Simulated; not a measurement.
# BaSbPt: single points about a listed cell

How do energy, forces, pressure and gap of BaSbPt change under moves of single atoms, random distortions, further strains and shifts, distortions that keep the symmetry, other functionals? Each case is one self-consistent run.

Program: an electronic-structure code. Level of theory: DFT PBEsol, scalar-relativistic, plane waves, PAW. These are calculated values, not measurements.

### 1 The starting structure

Symmetry: P-6m2, No. 187, hexagonal system. Conventional cell: a = 4.568 Å, b = 4.568 Å, c = 4.986 Å, α = 90.00°, β = 90.00°, γ = 120.00°. Ba (site symmetry -6m2) is surrounded by 6 Sb at 3.63 Å and 6 Pt at 3.63 Å. Sb (site symmetry -6m2) has 3 Pt at 2.64 Å as nearest neighbours. Pt (site symmetry -6m2) is surrounded by 3 Sb at 2.64 Å.

Structure file:

```cif
data_structure
_symmetry_space_group_name_H-M 'P-6m2'
_symmetry_Int_Tables_number 187
_cell_length_a 4.5680
_cell_length_b 4.5680
_cell_length_c 4.9864
_cell_angle_alpha 90.000
_cell_angle_beta 90.000
_cell_angle_gamma 120.000
_cell_volume 90.11
loop_
_atom_site_label
_atom_site_type_symbol
_atom_site_symmetry_multiplicity
_atom_site_Wyckoff_symbol
_atom_site_fract_x
_atom_site_fract_y
_atom_site_fract_z
_atom_site_occupancy
Ba1 Ba 1 a 0.00000 0.00000 0.00000 1
Sb1 Sb 1 f 0.66667 0.33333 0.50000 1
Pt1 Pt 1 d 0.33333 0.66667 0.50000 1
```

The structure comes from the Materials Project (structure only).

### 2 A distortion that keeps the symmetry

What differs from the listed cell: strain xx, yy, zz, yz, xz, xy = +0.7, +0.7, +2.2, +0.0, +0.0, +0.0 %.

Contents of input.yaml:

```yaml
crystal:
  lattice:
    - [4.5987402411, 0.0, 0.0]
    - [-2.2993701205, 3.9826258741, 0.0]
    - [0.0, 0.0, 5.0947612767]
  atoms:
    - { symbol: Ba, position: [0.0, 0.0, 0.0] }
    - { symbol: Sb, position: [0.66666667, 0.33333333, 0.5] }
    - { symbol: Pt, position: [0.33333333, 0.66666667, 0.5] }
basis:
  ecutwfc: 420
kpoints:
  mp_grid: { grid: [12, 12, 8] }
hamiltonian:
  xc: pbesol
scf:
  occupations: { method: gaussian, width: 0.1 }
output:
  forces: true
  stress: true
  eigenvalues: true
```

Output (excerpt; [...] marks lines left out):

```text
Warning: RAYON_NUM_THREADS=1 ignored (pool sized by the plan → 1); use --threads N
[...]
Pseudopotentials: kind: paw
Pseudopotential: Ba, paw, valence charge 10, recommended cutoff 420 eV (normal), Ba.paw
Pseudopotential: Sb, paw, valence charge 15, recommended cutoff 420 eV (normal), Sb.paw
Pseudopotential: Pt, paw, valence charge 18, recommended cutoff 420 eV (normal), Pt.paw
Functional definition: PBEsol
[...]
Crystal: 3 atoms, lattice volume = 93.311 Å³
Basis set: ecut = 420 eV, 1847 PW (Γ), exchange–correlation on 64×64×72 points (8 copies of the dense FFT grid, shifted against one another)
Bands: 26, of which v1, the nominal top of the filled ones, is band 22 counted from 1 (21 counted from 0)
Symmetry: 12 space group operations
Space group: P-6m2 (ITA 187), of the structure as read, at distance tolerance 4.5e-5 Å
k-points: 95 of 1152 (time reversal used)
[...]
SCF iter   1: F=—  HF=-24657.214869 eV  |F-HF|=—  |Δ(HF+E_count)|=         —  Δρ=3.54e-3  dr2=1.22e-2  ethr=1.77e-3  ⟨swp⟩=7.3  Hψ=12172  notcnv=0
[...]
SCF iter   8: F=-24657.211702 eV  HF=-24657.211702 eV  |F-HF|=8.27e-9  |Δ(HF+E_count)|=   1.52e-7  Δρ=4.84e-6  dr2=3.78e-8  ethr=2.33e-10  ⟨swp⟩=8.2  Hψ=12941  notcnv=0
[...]
SCF converged after 8 iterations
Free energy (F): -24657.211702 eV
[...]
E sigma→0 (E₀):  -24657.205315 eV
Entropy (-TS):   -0.012775 eV (-4.258 meV/atom)
Fermi energy:    10.285328 eV
[...]
--- Forces (eV/Å), atoms counted from 1 ---
  atom   1  Ba    -0.00000000     0.00000000    -0.00000000
  atom   2  Sb     0.00000000    -0.00000000     0.00000000
  atom   3  Pt     0.00000000     0.00000000    -0.00000000
[...]
--- Stress (GPa, compression-positive) ---
       -3.731261      -0.000000       0.000000
        0.000000      -3.731261       0.000000
        0.000000       0.000000      -4.065475
  P = ⅓ Tr σ = -3.8427 GPa (-38.427 kbar)
--- Band table (eV; the first three rows and the last of 95) ---
  k-point 0: bands = ["-87.3326", "-41.6249", "-41.6249", "-41.3711", "-17.9878", "-17.9878", "-17.9671", "-17.9605", "-17.9605", "-17.3170", "-2.5041", "-2.4192", "-2.4192", "0.3616", "6.3120", "6.3120", "7.6777", "8.0595", "8.0595", "9.3588", "11.2262", "11.5005", "11.5005", "12.0459", [...]
[...]
```

It took 8.8 s on 1 thread of an x86-64 CPU, shared host; peak memory 0.54 GiB.

### 3 A change within the space group

Against the listed cell: strain xx, yy, zz, yz, xz, xy = -2.2, -2.2, +0.8, +0.0, +0.0, +0.0 %.

Changes to input.yaml since step 2:

```diff
@@ -2,5 +2,5 @@
   lattice:
-    - [4.5987402411, 0.0, 0.0]
-    - [-2.2993701205, 3.9826258741, 0.0]
-    - [0.0, 0.0, 5.0947612767]
+    - [4.4664053501, 0.0, 0.0]
+    - [-2.233202675, 3.8680204967, 0.0]
+    - [0.0, 0.0, 5.0251011757]
   atoms:
@@ -21 +21,2 @@
   eigenvalues: true
+  populations: true
```

Output (excerpt; [...] marks lines left out):

```text
Warning: RAYON_NUM_THREADS=1 ignored (pool sized by the plan → 1); use --threads N
[...]
Pseudopotentials: kind: paw
Pseudopotential: Ba, paw, valence charge 10, recommended cutoff 420 eV (normal), Ba.paw
Pseudopotential: Sb, paw, valence charge 15, recommended cutoff 420 eV (normal), Sb.paw
Pseudopotential: Pt, paw, valence charge 18, recommended cutoff 420 eV (normal), Pt.paw
Functional definition: PBEsol
[...]
Crystal: 3 atoms, lattice volume = 86.814 Å³
Basis set: ecut = 420 eV, 1691 PW (Γ), exchange–correlation on 60×60×72 points (8 copies of the dense FFT grid, shifted against one another)
Bands: 26, of which v1, the nominal top of the filled ones, is band 22 counted from 1 (21 counted from 0)
Symmetry: 12 space group operations
Space group: P-6m2 (ITA 187), of the structure as read, at distance tolerance 4.4e-5 Å
k-points: 95 of 1152 (time reversal used)
[...]
SCF iter   8: F=-24657.264435 eV  HF=-24657.264435 eV  |F-HF|=1.33e-8  |Δ(HF+E_count)|=   9.44e-8  Δρ=4.58e-6  dr2=4.12e-8  ethr=2.33e-10  ⟨swp⟩=8.4  Hψ=12732  notcnv=0
[...]
SCF converged after 8 iterations
Free energy (F): -24657.264435 eV
[...]
E sigma→0 (E₀):  -24657.258886 eV
Entropy (-TS):   -0.011098 eV (-3.699 meV/atom)
Fermi energy:    11.350420 eV
[...]
--- Forces (eV/Å), atoms counted from 1 ---
  atom   1  Ba     0.00000000    -0.00000000     0.00000000
  atom   2  Sb     0.00000000     0.00000000     0.00000000
  atom   3  Pt    -0.00000000    -0.00000000     0.00000000
[...]
--- Stress (GPa, compression-positive) ---
        2.382248      -0.000000       0.000000
       -0.000000       2.382248       0.000000
        0.000000       0.000000      -1.691827
  P = ⅓ Tr σ = 1.0242 GPa (10.242 kbar)
--- Band table (eV; the first three rows and the last of 95) ---
[... band rows left out ...]
[...]
--- Löwdin populations: 3 sites ---
  site symbol       q [e]
     0     Ba      8.4900
     1     Sb     15.7235
     2     Pt     18.2550
  spilling = 0.012361 (of n_electrons = 43.000000)
```

Wall time 9.8 s (1 thread of an x86-64 CPU, shared host); peak memory 0.5 GiB.

By site:

| atom | Löwdin electrons |
| --- | --- |
| Ba1 | 8.49 |
| Sb2 | 15.72 |
| Pt3 | 18.26 |

The Löwdin counts miss 0.53 of the 43 electrons, which the atomic orbitals do not span, so they are no charges.

### 4 Functional and cell changed: PBE

The change: strain xx, yy, zz, yz, xz, xy = -3.0, -3.0, +0.0, +0.0, +0.0, +0.0 %.

Changes to input.yaml since step 3:

```diff
@@ -2,5 +2,5 @@
   lattice:
-    - [4.4664053501, 0.0, 0.0]
-    - [-2.233202675, 3.8680204967, 0.0]
-    - [0.0, 0.0, 5.0251011757]
+    - [4.4306836087, 0.0, 0.0]
+    - [-2.2153418043, 3.8370845613, 0.0]
+    - [0.0, 0.0, 4.9861074756]
   atoms:
@@ -14,3 +14,3 @@
 hamiltonian:
-  xc: pbesol
+  xc: pbe
 scf:
```

Output (excerpt; [...] marks lines left out):

```text
Warning: RAYON_NUM_THREADS=1 ignored (pool sized by the plan → 1); use --threads N
[...]
Pseudopotentials: kind: paw
Pseudopotential: Ba, paw, valence charge 10, recommended cutoff 420 eV (normal), Ba.paw
Pseudopotential: Sb, paw, valence charge 15, recommended cutoff 420 eV (normal), Sb.paw
Pseudopotential: Pt, paw, valence charge 18, recommended cutoff 420 eV (normal), Pt.paw
Functional definition: PBE
[...]
Crystal: 3 atoms, lattice volume = 84.768 Å³
Basis set: ecut = 420 eV, 1655 PW (Γ), exchange–correlation on 60×60×72 points (8 copies of the dense FFT grid, shifted against one another)
Bands: 26, of which v1, the nominal top of the filled ones, is band 22 counted from 1 (21 counted from 0)
Symmetry: 12 space group operations
Space group: P-6m2 (ITA 187), of the structure as read, at distance tolerance 4.4e-5 Å
k-points: 95 of 1152 (time reversal used)
[...]
SCF iter   7: F=-24959.730760 eV  HF=-24959.730760 eV  |F-HF|=7.40e-9  |Δ(HF+E_count)|=   4.83e-7  Δρ=8.28e-6  dr2=9.54e-8  ethr=2.33e-10  ⟨swp⟩=8.5  Hψ=14313  notcnv=0
[...]
SCF converged after 7 iterations
Free energy (F): -24959.730760 eV
[...]
E sigma→0 (E₀):  -24959.725582 eV
Entropy (-TS):   -0.010357 eV (-3.452 meV/atom)
Fermi energy:    11.887098 eV
[...]
--- Forces (eV/Å), atoms counted from 1 ---
  atom   1  Ba     0.00000000     0.00000000     0.00000000
  atom   2  Sb    -0.00000000     0.00000000     0.00000000
  atom   3  Pt     0.00000000     0.00000000     0.00000000
[...]
--- Stress (GPa, compression-positive) ---
        8.593974      -0.000000      -0.000000
       -0.000000       8.593974       0.000000
       -0.000000       0.000000       2.022070
  P = ⅓ Tr σ = 6.4033 GPa (64.033 kbar)
--- Band table (eV; the first three rows and the last of 95) ---
[... band rows left out ...]
[...]
--- Löwdin populations: 3 sites ---
  site symbol       q [e]
     0     Ba      8.4793
     1     Sb     15.7288
     2     Pt     18.2579
  spilling = 0.012417 (of n_electrons = 43.000000)
```

Wall time 9.3 s (1 thread of an x86-64 CPU, shared host); peak memory 0.51 GiB.

Site by site:

| atom | Löwdin electrons |
| --- | --- |
| Ba1 | 8.48 |
| Sb2 | 15.73 |
| Pt3 | 18.26 |

The Löwdin counts miss 0.53 of the 43 electrons, which the atomic orbitals do not span, so they are no charges.

### 5 A single atom displaced

What differs from the listed cell: atom 2 (Sb) moved by 0.15 Å.

Contents of input.yaml:

```yaml
crystal:
  lattice:
    - [4.5679976171, 0.0, 0.0]
    - [-2.2839988085, 3.9560019808, 0.0]
    - [0.0, 0.0, 4.98640666]
  atoms:
    - { symbol: Ba, position: [0.0, 0.0, 0.0] }
    - { symbol: Sb, position: [0.66666667, 0.33333333, 0.5300817824] }
    - { symbol: Pt, position: [0.33333333, 0.66666667, 0.5] }
basis:
  ecutwfc: 420
kpoints:
  mp_grid: { grid: [9, 9, 8] }
hamiltonian:
  xc: pbesol
scf:
  occupations: { method: gaussian, width: 0.1 }
output:
  forces: true
  stress: true
  eigenvalues: true
```

Output (excerpt; [...] marks lines left out):

```text
Warning: RAYON_NUM_THREADS=1 ignored (pool sized by the plan → 1); use --threads N
[...]
Pseudopotentials: kind: paw
Pseudopotential: Ba, paw, valence charge 10, recommended cutoff 420 eV (normal), Ba.paw
Pseudopotential: Sb, paw, valence charge 15, recommended cutoff 420 eV (normal), Sb.paw
Pseudopotential: Pt, paw, valence charge 18, recommended cutoff 420 eV (normal), Pt.paw
Functional definition: PBEsol
[...]
Crystal: 3 atoms, lattice volume = 90.109 Å³
Basis set: ecut = 420 eV, 1787 PW (Γ), exchange–correlation on 64×64×72 points (8 copies of the dense FFT grid, shifted against one another)
Bands: 26, of which v1, the nominal top of the filled ones, is band 22 counted from 1 (21 counted from 0)
Symmetry: 6 space group operations
Space group: P3m1 (ITA 156), of the structure as read, at distance tolerance 4.5e-5 Å
k-points: 81 of 648 (time reversal used)
[...]
SCF iter   1: F=—  HF=-24657.251994 eV  |F-HF|=—  |Δ(HF+E_count)|=         —  Δρ=3.74e-3  dr2=1.07e-2  ethr=1.77e-3  ⟨swp⟩=7.4  Hψ=10395  notcnv=0
[...]
SCF iter   8: F=-24657.248810 eV  HF=-24657.248810 eV  |F-HF|=1.18e-8  |Δ(HF+E_count)|=   1.21e-7  Δρ=4.67e-6  dr2=4.47e-8  ethr=2.33e-10  ⟨swp⟩=7.8  Hψ=10602  notcnv=0
[...]
SCF converged after 8 iterations
Free energy (F): -24657.248810 eV
[...]
E sigma→0 (E₀):  -24657.243278 eV
Entropy (-TS):   -0.011063 eV (-3.688 meV/atom)
Fermi energy:    10.750348 eV
[...]
--- Forces (eV/Å), atoms counted from 1 ---
  atom   1  Ba     0.00000000     0.00000000     0.32960306
  atom   2  Sb    -0.00000000     0.00000000    -0.37205078
  atom   3  Pt    -0.00000000     0.00000000     0.04244284
[...]
--- Stress (GPa, compression-positive) ---
       -2.290824       0.000000       0.000000
       -0.000000      -2.290824      -0.000000
       -0.000000       0.000000      -2.282059
  P = ⅓ Tr σ = -2.2879 GPa (-22.879 kbar)
--- Band table (eV; the first three rows and the last of 81) ---
[... band rows left out ...]
[...]
```

Run time: 7.4 s. Hardware: 1 thread of an x86-64 CPU, shared host; peak memory 0.51 GiB.

### 6 A distortion of lower symmetry

Against the listed cell: strain xx, yy, zz, yz, xz, xy = +5.6, +5.6, -0.4, +0.0, +0.0, +0.0 %; atoms moved by 0.25 Å root mean square, at most 0.35 Å.

Contents of input.yaml:

```yaml
crystal:
  lattice:
    - [4.8233943639, 0.0, 0.0]
    - [-2.4116971819, 4.1771820515, 0.0]
    - [0.0, 0.0, 4.9660122568]
  atoms:
    - { symbol: Ba, position: [0.0, 0.0, 0.0427856198] }
    - { symbol: Sb, position: [0.66666667, 0.33333333, 0.4296427487] }
    - { symbol: Pt, position: [0.33333333, 0.66666667, 0.5275716315] }
basis:
  ecutwfc: 420
kpoints:
  mp_grid: { grid: [9, 9, 8] }
hamiltonian:
  xc: pbesol
scf:
  occupations: { method: gaussian, width: 0.1 }
output:
  forces: true
  stress: true
  eigenvalues: true
```

Output (excerpt; [...] marks lines left out):

```text
Warning: RAYON_NUM_THREADS=1 ignored (pool sized by the plan → 1); use --threads N
[...]
Pseudopotentials: kind: paw
Pseudopotential: Ba, paw, valence charge 10, recommended cutoff 420 eV (normal), Ba.paw
Pseudopotential: Sb, paw, valence charge 15, recommended cutoff 420 eV (normal), Sb.paw
Pseudopotential: Pt, paw, valence charge 18, recommended cutoff 420 eV (normal), Pt.paw
Functional definition: PBEsol
[...]
Crystal: 3 atoms, lattice volume = 100.056 Å³
Basis set: ecut = 420 eV, 1961 PW (Γ), exchange–correlation on 72×72×72 points (8 copies of the dense FFT grid, shifted against one another)
Bands: 26, of which v1, the nominal top of the filled ones, is band 22 counted from 1 (21 counted from 0)
Symmetry: 6 space group operations
Space group: P3m1 (ITA 156), of the structure as read, at distance tolerance 4.6e-5 Å
k-points: 81 of 648 (time reversal used)
[...]
SCF iter   1: F=—  HF=-24656.491774 eV  |F-HF|=—  |Δ(HF+E_count)|=         —  Δρ=3.85e-3  dr2=1.40e-2  ethr=1.77e-3  ⟨swp⟩=7.2  Hψ=10308  notcnv=0
[...]
SCF iter   8: F=-24656.487851 eV  HF=-24656.487851 eV  |F-HF|=5.90e-9  |Δ(HF+E_count)|=   1.95e-7  Δρ=5.25e-6  dr2=4.67e-8  ethr=2.33e-10  ⟨swp⟩=8.3  Hψ=12232  notcnv=0
[...]
SCF converged after 8 iterations
Free energy (F): -24656.487851 eV
[...]
E sigma→0 (E₀):  -24656.482047 eV
Entropy (-TS):   -0.011607 eV (-3.869 meV/atom)
Fermi energy:    9.184278 eV
[...]
--- Forces (eV/Å), atoms counted from 1 ---
  atom   1  Ba    -0.00000000    -0.00000000    -0.92162657
  atom   2  Sb     0.00000000     0.00000000     1.57485203
  atom   3  Pt    -0.00000000    -0.00000000    -0.65309663
[...]
--- Stress (GPa, compression-positive) ---
       -8.617455       0.000000      -0.000000
       -0.000000      -8.617455      -0.000000
       -0.000000      -0.000000      -3.739259
  P = ⅓ Tr σ = -6.9914 GPa (-69.914 kbar)
--- Band table (eV; the first three rows and the last of 81) ---
[... band rows left out ...]
[...]
```

It took 8.2 s on 1 thread of an x86-64 CPU, shared host; peak memory 0.53 GiB.

### 7 A distortion of lower symmetry

What differs from the listed cell: strain xx, yy, zz, yz, xz, xy = +3.7, +3.7, +0.7, +0.0, +0.0, +0.0 %; atoms moved by 0.10 Å root mean square, at most 0.13 Å.

Contents of input.yaml:

```yaml
crystal:
  lattice:
    - [4.7383839282, 0.0, 0.0]
    - [-2.3691919641, 4.1035608547, 0.0]
    - [0.0, 0.0, 5.0228074286]
  atoms:
    - { symbol: Ba, position: [0.0, 0.0, -0.0055035745] }
    - { symbol: Sb, position: [0.66666667, 0.33333333, 0.5268465741] }
    - { symbol: Pt, position: [0.33333333, 0.66666667, 0.4786570004] }
basis:
  ecutwfc: 420
kpoints:
  mp_grid: { grid: [9, 9, 8] }
hamiltonian:
  xc: pbesol
scf:
  occupations: { method: gaussian, width: 0.1 }
output:
  forces: true
  stress: true
  eigenvalues: true
```

Output (excerpt; [...] marks lines left out):

```text
Warning: RAYON_NUM_THREADS=1 ignored (pool sized by the plan → 1); use --threads N
[...]
Pseudopotentials: kind: paw
Pseudopotential: Ba, paw, valence charge 10, recommended cutoff 420 eV (normal), Ba.paw
Pseudopotential: Sb, paw, valence charge 15, recommended cutoff 420 eV (normal), Sb.paw
Pseudopotential: Pt, paw, valence charge 18, recommended cutoff 420 eV (normal), Pt.paw
Functional definition: PBEsol
[...]
Crystal: 3 atoms, lattice volume = 97.665 Å³
Basis set: ecut = 420 eV, 1907 PW (Γ), exchange–correlation on 64×64×72 points (8 copies of the dense FFT grid, shifted against one another)
Bands: 26, of which v1, the nominal top of the filled ones, is band 22 counted from 1 (21 counted from 0)
Symmetry: 6 space group operations
Space group: P3m1 (ITA 156), of the structure as read, at distance tolerance 4.6e-5 Å
k-points: 81 of 648 (time reversal used)
[...]
SCF iter   1: F=—  HF=-24656.989751 eV  |F-HF|=—  |Δ(HF+E_count)|=         —  Δρ=3.57e-3  dr2=1.22e-2  ethr=1.77e-3  ⟨swp⟩=7.1  Hψ=10286  notcnv=0
[...]
SCF iter   8: F=-24656.986278 eV  HF=-24656.986278 eV  |F-HF|=2.50e-8  |Δ(HF+E_count)|=   1.44e-7  Δρ=5.63e-6  dr2=6.41e-8  ethr=2.33e-10  ⟨swp⟩=8.3  Hψ=11720  notcnv=0
[...]
SCF converged after 8 iterations
Free energy (F): -24656.986278 eV
[...]
E sigma→0 (E₀):  -24656.979635 eV
Entropy (-TS):   -0.013287 eV (-4.429 meV/atom)
Fermi energy:    9.588579 eV
[...]
--- Forces (eV/Å), atoms counted from 1 ---
  atom   1  Ba     0.00000000    -0.00000000     0.24142468
  atom   2  Sb     0.00000000     0.00000000    -0.47947891
  atom   3  Pt     0.00000000    -0.00000000     0.23800289
[...]
--- Stress (GPa, compression-positive) ---
       -7.973812      -0.000000      -0.000000
       -0.000000      -7.973812       0.000000
       -0.000000       0.000000      -4.131724
  P = ⅓ Tr σ = -6.6931 GPa (-66.931 kbar)
--- Band table (eV; the first three rows and the last of 81) ---
[... band rows left out ...]
[...]
```

Wall time 8.2 s (1 thread of an x86-64 CPU, shared host); peak memory 0.52 GiB.

### 8 Random moves and strain, cell strained

Against the listed cell: strain xx, yy, zz, yz, xz, xy = -1.8, -3.1, +0.6, +1.9, -0.5, -1.4 %; atoms moved by 0.10 Å root mean square, at most 0.13 Å.

Contents of input.yaml:

```yaml
crystal:
  lattice:
    - [4.4841748608, -0.065093966, -0.0238906275]
    - [-2.2984604586, 3.8677326633, 0.0885730721]
    - [-0.0260789068, 0.096586697, 5.014081217]
  atoms:
    - { symbol: Ba, position: [-0.0192187658, -0.0292037265, 0.011780026] }
    - { symbol: Sb, position: [0.6743587697, 0.3373120944, 0.4957003106] }
    - { symbol: Pt, position: [0.344857807, 0.6918916321, 0.4925196634] }
basis:
  ecutwfc: 420
kpoints:
  mp_grid: { grid: [10, 10, 8] }
hamiltonian:
  xc: pbesol
scf:
  occupations: { method: gaussian, width: 0.1 }
output:
  forces: true
  stress: true
  eigenvalues: true
```

Output (excerpt; [...] marks lines left out):

```text
Warning: RAYON_NUM_THREADS=1 ignored (pool sized by the plan → 1); use --threads N
[...]
Pseudopotentials: kind: paw
Pseudopotential: Ba, paw, valence charge 10, recommended cutoff 420 eV (normal), Ba.paw
Pseudopotential: Sb, paw, valence charge 15, recommended cutoff 420 eV (normal), Sb.paw
Pseudopotential: Pt, paw, valence charge 18, recommended cutoff 420 eV (normal), Pt.paw
Functional definition: PBEsol
[...]
Crystal: 3 atoms, lattice volume = 86.177 Å³
Basis set: ecut = 420 eV, 1691 PW (Γ), exchange–correlation on 60×64×72 points (8 copies of the dense FFT grid, shifted against one another)
Bands: 26, of which v1, the nominal top of the filled ones, is band 22 counted from 1 (21 counted from 0)
Symmetry: 1 space group operations
Space group: P1 (ITA 1), of the structure as read, at distance tolerance 4.4e-5 Å
k-points: 404 of 800 (time reversal used)
[...]
SCF iter   1: F=—  HF=-24657.142557 eV  |F-HF|=—  |Δ(HF+E_count)|=         —  Δρ=3.76e-3  dr2=7.58e-3  ethr=1.77e-3  ⟨swp⟩=7.6  Hψ=52642  notcnv=0
[...]
SCF iter   8: F=-24657.140410 eV  HF=-24657.140410 eV  |F-HF|=1.26e-8  |Δ(HF+E_count)|=   6.57e-8  Δρ=4.44e-6  dr2=4.04e-8  ethr=2.33e-10  ⟨swp⟩=7.9  Hψ=53522  notcnv=0
[...]
SCF converged after 8 iterations
Free energy (F): -24657.140410 eV
[...]
E sigma→0 (E₀):  -24657.136912 eV
Entropy (-TS):   -0.006995 eV (-2.332 meV/atom)
Fermi energy:    11.476267 eV
[...]
--- Forces (eV/Å), atoms counted from 1 ---
  atom   1  Ba    -0.00035573     0.38479019    -0.37519546
  atom   2  Sb    -0.55851564     0.82561864     0.31023966
  atom   3  Pt     0.55886625    -1.21041855     0.06491005
[...]
--- Stress (GPa, compression-positive) ---
        1.034840       1.616705       0.264711
        1.616704       7.290794      -1.136972
        0.264711      -1.136971      -0.738386
  P = ⅓ Tr σ = 2.5291 GPa (25.291 kbar)
--- Band table (eV; the first three rows and the last of 404) ---
[... band rows left out ...]
[...]
```

Wall time 37 s (1 thread of an x86-64 CPU, shared host); peak memory 0.95 GiB.

### 9 All points side by side

| step | case | energy (meV/atom) | pressure (GPa) | largest force (eV/Å) | gap on the mesh (eV) |
| --- | --- | --- | --- | --- | --- |
| 2 | a distortion that keeps the symmetry | +0.0 | -3.8 | 0.00 | 0.00 |
| 3 | a change within the space group | -17.9 | 1.0 | 0.00 | 0.00 |
| 4 | functional and cell changed: PBE | n/a | 6.4 | 0.00 | 0.00 |
| 5 | a single atom displaced | -12.7* | -2.3 | 0.37 | 0.00 |
| 6 | a distortion of lower symmetry | +241.1* | -7.0 | 1.57 | 0.00 |
| 7 | a distortion of lower symmetry | +75.2* | -6.7 | 0.48 | 0.00 |
| 8 | random moves and strain, cell strained | +22.8* | 2.5 | 1.33 | 0.00 |

Energies are counted from step 2, with the smearing taken to zero; a star marks another k mesh, which can shift energies by itself, so starred rows don't rank against the others. Other atoms or functionals have another zero of energy (n/a). A gap of 0.00 means none on the mesh at this level.

In words: Among the distorted cells of the listed formula and level the largest force, 1.57 eV/Å, acts on Sb2 in step 6. The distorted cells of the listed formula and level show no gap on the mesh. The runs treat Pt, Sb without spin-orbit coupling.
